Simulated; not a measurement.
**WSiH3+ (singlet): correlated methods under varied settings at distance W1–Si2 = 1.900 Å**

Aim: run WSiH3+ (singlet) at one geometry under a spread of methods and options, and see what each costs and gives.

The runs use an electronic-structure code, Gaussian basis; the settings change from run to run.

19 further runs of the same task are left out: 1 for a known fault of the program, 14 that didn't finish, 4 set aside as unsound or not needed.

**1. The system**

The geometry derives from a PBE0/def2-TZVP stationary point (not a proven minimum). One bond is set to the value named and the two fragments are kept rigid. No spin-orbit coupling is included. Elements past krypton take def2 core potentials.

5 atoms, charge 1, spin multiplicity 1.

Atoms are counted from 1 here; the program's logs count them from 0.

Bond lengths: W1–Si2 1.900 Å, W1–H3 1.670 Å, Si2–H4 1.481 Å, Si2–H5 1.489 Å. Angles: Si2–W1–H3 85.6°, W1–Si2–H4 128.0°, W1–Si2–H5 116.5°, H4–Si2–H5 115.1°.

**2. BCCD(T) on RHF/def2-SVP**

Input file in.yaml:

```yaml
crystal:
  periodic: [false, false, false]
  atoms:
    - {symbol: W, position_ang: [0.006630, -0.005751, 0.274054]}
    - {symbol: Si, position_ang: [0.008343, 0.000150, -1.625936]}
    - {symbol: H, position_ang: [-1.237709, 1.101508, 0.148967]}
    - {symbol: H, position_ang: [0.526964, 1.048479, -2.533718]}
    - {symbol: H, position_ang: [-0.731027, -1.105186, -2.294974]}
basis:
  gaussian: {orbitals: def2-SVP, point_charges: [{charge: -1.00, position_ang: [3.588, 0.743, 0.057]}]}
total_charge: 1
magnetization: {spin_polarized: false}
correlation: {method: bccd_t, electrons: valence}
output: {forces: true}
```

Run with:

```sh
dft run in.yaml --threads 1 --pin off --events-out ev --progress --plain --max-ram 2393MiB
```

What it wrote, cut to the lines that bear on the results:

```text
Functional definition: HF
  name "HF"
  cite "Fock, Z. Phys. 61, 126 (1930) doi:10.1007/BF01340294"
  parent pbe
[...]
641 factors; integrals over basis functions are off by at most 1.2e-3 eV
[...]
mean field -9703.12305420 eV, -356.5831952288 hartree, gradient 2.7e-6 eV, S^2 0.000000; 11 other end points of the search recorded, 0 dependent functions left out; unrestricted orbitals would lower it
[...]
determinant -9703.12305420 eV, -356.5831952288 hartree, with singles and doubles -9713.68813762 eV, -356.9714548833 hartree
determinant -9702.38481295 eV, -356.5560653634 hartree, with singles and doubles -9713.13615752 eV, -356.9511699886 hartree
determinant -9701.35276353 eV, -356.5181382467 hartree, with singles and doubles -9712.01270904 eV, -356.9098840187 hartree
5 core orbitals not correlated: weight in the atoms' cores, before any rotation towards them, 1.000 or more for the frozen orbitals, at most 0.000 for the correlated occupied ones
reference -9703.12305420 eV, -356.5831952288 hartree; 10, 10 occupied and 50, 50 virtual orbitals, 641 factors
second order -10.11192831 eV of doubles, -0.00000000 eV of singles
cycle   1  -10.51773602 eV  change    4.7e-2 eV  update   1.1e-2
[...]
cycle  34  -10.53760056 eV  change   -1.2e-8 eV  update   3.5e-7
perturbative correction -0.49798355 eV, -0.0183005579 hartree
[...]
Total energy: -9714.15863831 eV, -356.9887454648 hartree
Atom 0 at     0.006630    -0.005751     0.274054 Å, force     1.553952    -0.121117    15.995077 eV/Å
Atom 1 at     0.008343     0.000150    -1.625936 Å, force     0.279959     0.881226   -15.071574 eV/Å
Atom 2 at    -1.237709     1.101508     0.148967 Å, force    -0.186556     0.061774    -0.081119 eV/Å
Atom 3 at     0.526964     1.048479    -2.533718 Å, force    -0.064509    -0.213404    -0.565093 eV/Å
Atom 4 at    -0.731027    -1.105186    -2.294974 Å, force    -0.215855    -0.302486    -0.401893 eV/Å
Dipole moment:     0.588478    -0.108241     0.245045 e Å
```

Run time: 10 s. Hardware: 1 thread of AMD EPYC 9R45, shared host; peak memory 0.29 GiB.

From the report: correlation -11.0356 eV; largest double amplitude 0.08.

**3. BCCD(T) on RHF/def2-SVP**

Edit in.yaml of step 2 so:

```diff
@@ -9,6 +9,8 @@
 basis:
-  gaussian: {orbitals: def2-SVP, point_charges: [{charge: -1.00, position_ang: [3.588, 0.743, 0.057]}]}
+  gaussian: {orbitals: def2-SVP}
 total_charge: 1
 magnetization: {spin_polarized: false}
-correlation: {method: bccd_t, electrons: valence}
-output: {forces: true}
+hamiltonian: {pseudopotentials: {relativity: none}}
+correlation: {method: bccd_t, electrons: outside_noble_gas, diis_vectors: 2}
+accuracy: high
+scf: {lower_state_search: off}
```

Same command.

What it wrote, cut to the lines that bear on the results:

```text
Functional definition: HF
  name "HF"
  cite "Fock, Z. Phys. 61, 126 (1930) doi:10.1007/BF01340294"
  parent pbe
[...]
1394 factors; integrals over basis functions are off by at most 3.9e-9 eV
[...]
mean field -9698.72441605 eV, -356.4215482583 hartree, gradient 2.9e-8 eV, S^2 0.000000; 0 other end points of the search recorded, 0 dependent functions left out
9 core orbitals not correlated: weight in the atoms' cores, before any rotation towards them, 0.996 or more for the frozen orbitals, at most 0.002 for the correlated occupied ones
reference -9698.72441605 eV, -356.4215482583 hartree; 6, 6 occupied and 50, 50 virtual orbitals, 1394 factors
second order -6.50668821 eV of doubles, -0.00000000 eV of singles
cycle   1  -6.87002478 eV  change   -3.6e-1 eV  update   1.0e-1
[...]
cycle 113  -7.27556005 eV  change   2.3e-10 eV  update  9.6e-10
perturbative correction -0.36434490 eV, -0.0133894280 hartree
Total energy: -9706.36432099 eV, -356.7023095865 hartree
Checks for a lower state left out: stability, starts, cluster_reference, orbital_swaps, neighbouring_geometries, increment
```

It took 6.5 s on 1 thread of AMD EPYC 9R45, shared host; peak memory 0.28 GiB.

From the report: correlation -7.6399 eV; largest double amplitude 0.09.

**4. CCSD(T) on RHF/def2-SVP**

Edit in.yaml of step 3 so:

```diff
@@ -9,8 +9,5 @@
 basis:
-  gaussian: {orbitals: def2-SVP}
+  gaussian: {orbitals: def2-SVP, fitting: {mean_field: def2-universal-jkfit}}
 total_charge: 1
 magnetization: {spin_polarized: false}
-hamiltonian: {pseudopotentials: {relativity: none}}
-correlation: {method: bccd_t, electrons: outside_noble_gas, diis_vectors: 2}
-accuracy: high
-scf: {lower_state_search: off}
+correlation: {method: ccsd_t, electrons: all}
```

The command is unchanged.

What it wrote, cut to the lines that bear on the results:

```text
Functional definition: HF
  name "HF"
  cite "Fock, Z. Phys. 61, 126 (1930) doi:10.1007/BF01340294"
  parent pbe
[...]
409 factors; integrals over basis functions are off by at most 3.5e-1 eV
[...]
mean field -9698.72426321 eV, -356.4215426417 hartree, gradient 3.1e-6 eV, S^2 0.000000; 10 other end points of the search recorded, 0 dependent functions left out; unrestricted orbitals would lower it
determinant -9698.72426321 eV, -356.4215426417 hartree, with singles and doubles -9709.59040785 eV, -356.8208660916 hartree
determinant -9698.26112337 eV, -356.4045225662 hartree, with singles and doubles -9709.32667342 eV, -356.8111740302 hartree
determinant -9697.30126703 eV, -356.3692484964 hartree, with singles and doubles -9708.27811944 eV, -356.7726403821 hartree
determinant -9695.35416800 eV, -356.2976939270 hartree, with singles and doubles -9705.99081147 eV, -356.6885833646 hartree
determinant -9698.72426321 eV, -356.4215426417 hartree, with singles and doubles -9709.56187559 eV, -356.8198175506 hartree
determinant -9698.26112337 eV, -356.4045225662 hartree, with singles and doubles -9709.33556684 eV, -356.8115008574 hartree
[...]
reference -9698.72426321 eV, -356.4215426417 hartree; 15, 15 occupied and 50, 50 virtual orbitals, 409 factors
second order -10.41412215 eV of doubles, -0.00000000 eV of singles
cycle   1  -10.83761541 eV  change   -3.0e-6 eV  update   8.4e-6
perturbative correction -0.46491725 eV, -0.0170853938 hartree
Total energy: -9710.02679587 eV, -356.8369030558 hartree
```

It took 11 s on 1 thread of AMD EPYC 9R45, shared host.

From the report: correlation -11.3025 eV; T1 0.060; largest double amplitude 0.08.

**5. The runs in one table**

| level | correlated | functions | energy (eV) | time |
| --- | --- | --- | --- | --- |
| BCCD(T) on RHF/def2-SVP (beside a point charge) | valence | 65 | -9714.1586 | 10 s |
| BCCD(T) on RHF/def2-SVP | outside noble gas | 65 | -9706.3643 | 6.5 s |
| CCSD(T) on RHF/def2-SVP | all | 65 | -9710.0268 | 11 s |

**6. What came out**

| quantity | value |
| --- | --- |
| runs | 3 |
| quickest | BCCD(T) on RHF/def2-SVP, 6.5 s |
| slowest | CCSD(T) on RHF/def2-SVP, 11 s |

In words: Total energies in different bases, with other cores or another treatment of relativity can't be set against each other. The times lie within a factor of two.
